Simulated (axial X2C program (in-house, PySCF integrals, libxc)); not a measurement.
# BrH: bond curves with and without spin–orbit coupling

What are the state, bond length, wavenumber and bond energy of BrH, and what does spin–orbit coupling change?

Method: all-electron X2C, Br dyall-cv3z, H dyall-v3z; program: an in-house X2C program for linear molecules on PySCF integrals.

All values are calculated.

### Step 1. Input

task.json reads:

```json
{"zs": [35, 1], "q": 0, "bas": ["dyall-cv3z", "dyall-v3z"], "levels": ["PBE0", "HF", "LDA"], "cc": true, "r0": 1.46, "thr": -2.0, "nmax": 90, "npts": 10, "nst": 2, "ntry": 6}
```

Keys: zs atomic numbers; q charge; bas basis sets; levels methods (HF also brings MP2); cc coupled cluster on or off; r0 starting distance in Å; thr threshold in hartree for freezing inner shells (an s shell follows its p shell); nmax most natural virtual spinors; npts points asked for on the curve; nst determinants followed; ntry starts of the search.

Run with:

```
$ python so2c.py task.json out
```

Spin-free means the one-electron spin-free X2C Hamiltonian; two-component (2c) means X2C with spin–orbit coupling and atomic mean-field two-electron Coulomb and Gaunt terms. Basis: Br dyall-cv3z contracted to [8s9p6d4f1g], H dyall-v3z contracted to [6s2p1d]; Gaussian nuclei, density fitting. Masses: Br 78.918 u, H 1.008 u.

Notation: σ, π±, δ± give the projection m of an orbital's angular momentum (0, ±1, ±2), α and β its spin, Λ and M_S the sums; ω is the projection of a spinor's total angular momentum and Ω the sum. Logs are in hartree.

The runs that follow: PBE0, spin-free; HF, spin-free; LDA, spin-free; Correlated methods, spin-free; PBE0, 2c; HF, 2c; LDA, 2c; MP2 and beyond, 2c.

What does the calculation give? Wanted: for each run, Hamiltonian; Re; ωe; De; μ.

The runs gave:

Lowest determinant that the search found at its distance, spin-free: M_S = 0, Λ = 0 (closed shell).

Lowest determinant that the search found at its distance, 2c: Ω = 0 (closed shell).

| Hamiltonian | level | Re (Å) | ωe (cm⁻¹) | De (eV) | μ (D) |
| --- | --- | --- | --- | --- | --- |
| spin-free | PBE0 | 1.418 | 2656 | 3.94 | 0.87 |
| spin-free | HF | 1.404 | 2789 | 2.79 | 0.93 |
| spin-free | MP2 | 1.410 | 2717 | 3.91 | n/a |
| spin-free | CCSD | 1.415 | 2671 | 3.90 | n/a |
| spin-free | CCSD(T) | 1.417 | 2653 | 3.95 | n/a |
| spin-free | LDA | 1.429 | 2565 | 4.56 | 0.90 |
| 2c | PBE0 | 1.419 | 2650 | 3.84 | 0.86 |
| 2c | HF | 1.405 | 2784 | 2.63 | 0.92 |
| 2c | MP2 | 1.411 | 2713 | 3.77 | n/a |
| 2c | CCSD | 1.415 | 2665 | 3.76 | n/a |
| 2c | CCSD(T) | 1.417 | 2648 | 3.81 | n/a |
| 2c | LDA | 1.430 | 2559 | 4.40 | 0.89 |

Dipoles are positive if H is the positive end.

Measured (Huber and Herzberg, Constants of Diatomic Molecules, 1979): Re = 1.414435 Å, ωe = 2648.975 cm⁻¹.

Differences from the measured constants (2c results):

| level | Re (mÅ) | ωe (%) |
| --- | --- | --- |
| PBE0 | +5 | +0.1 |
| HF | -10 | +5.1 |
| MP2 | -3 | +2.4 |
| CCSD | +1 | +0.6 |
| CCSD(T) | +3 | 0.0 |
| LDA | +16 | -3.4 |

In words: Judged by the measured constants: best bond length CCSD (+1 mÅ), worst LDA (+16 mÅ); best wavenumber CCSD(T) (0.0 %), worst HF (+5.1 %). Hartree–Fock falls on the short and stiff side, its usual fault. At CCSD(T), going from spin-free to two-component changes Re by +1 mÅ, ωe by -0.2 %; the spin-free picture holds up (part of it comes from the scalar share of the two-electron terms). De moves by -0.14 eV; both De rest on single-determinant atoms, which can miss part of an open shell's spin–orbit lowering.

De refers to Br + H, each in the lowest determinant found, which need not be this curve's own limit. The state is a single determinant with fixed occupations, the lowest that a limited PBE0 search found. Closed shells are restricted here (equal orbitals for both partners), which fails at long range if the bond breaks into open shells. Dissociation energies refer to the lowest single-determinant-based atoms at the same level and basis. CCSD and (T) use frozen natural virtuals with an MP2 correction for the truncation.

**Sources of the measured values.**

Huber and Herzberg, Constants of Diatomic Molecules, 1979 reports, for the gas: bond length Re 1.41444 Å; harmonic wavenumber ωe 2648.97 cm⁻¹.

Time and hardware: 11 timed runs behind this (inputs of 2 atoms) took 0.39 to 6.3 s of wall time each (median 0.96 s), on one thread of Intel Xeon Platinum 8581C (Emerald Rapids). The hosts were shared with other jobs, which can slow a run.
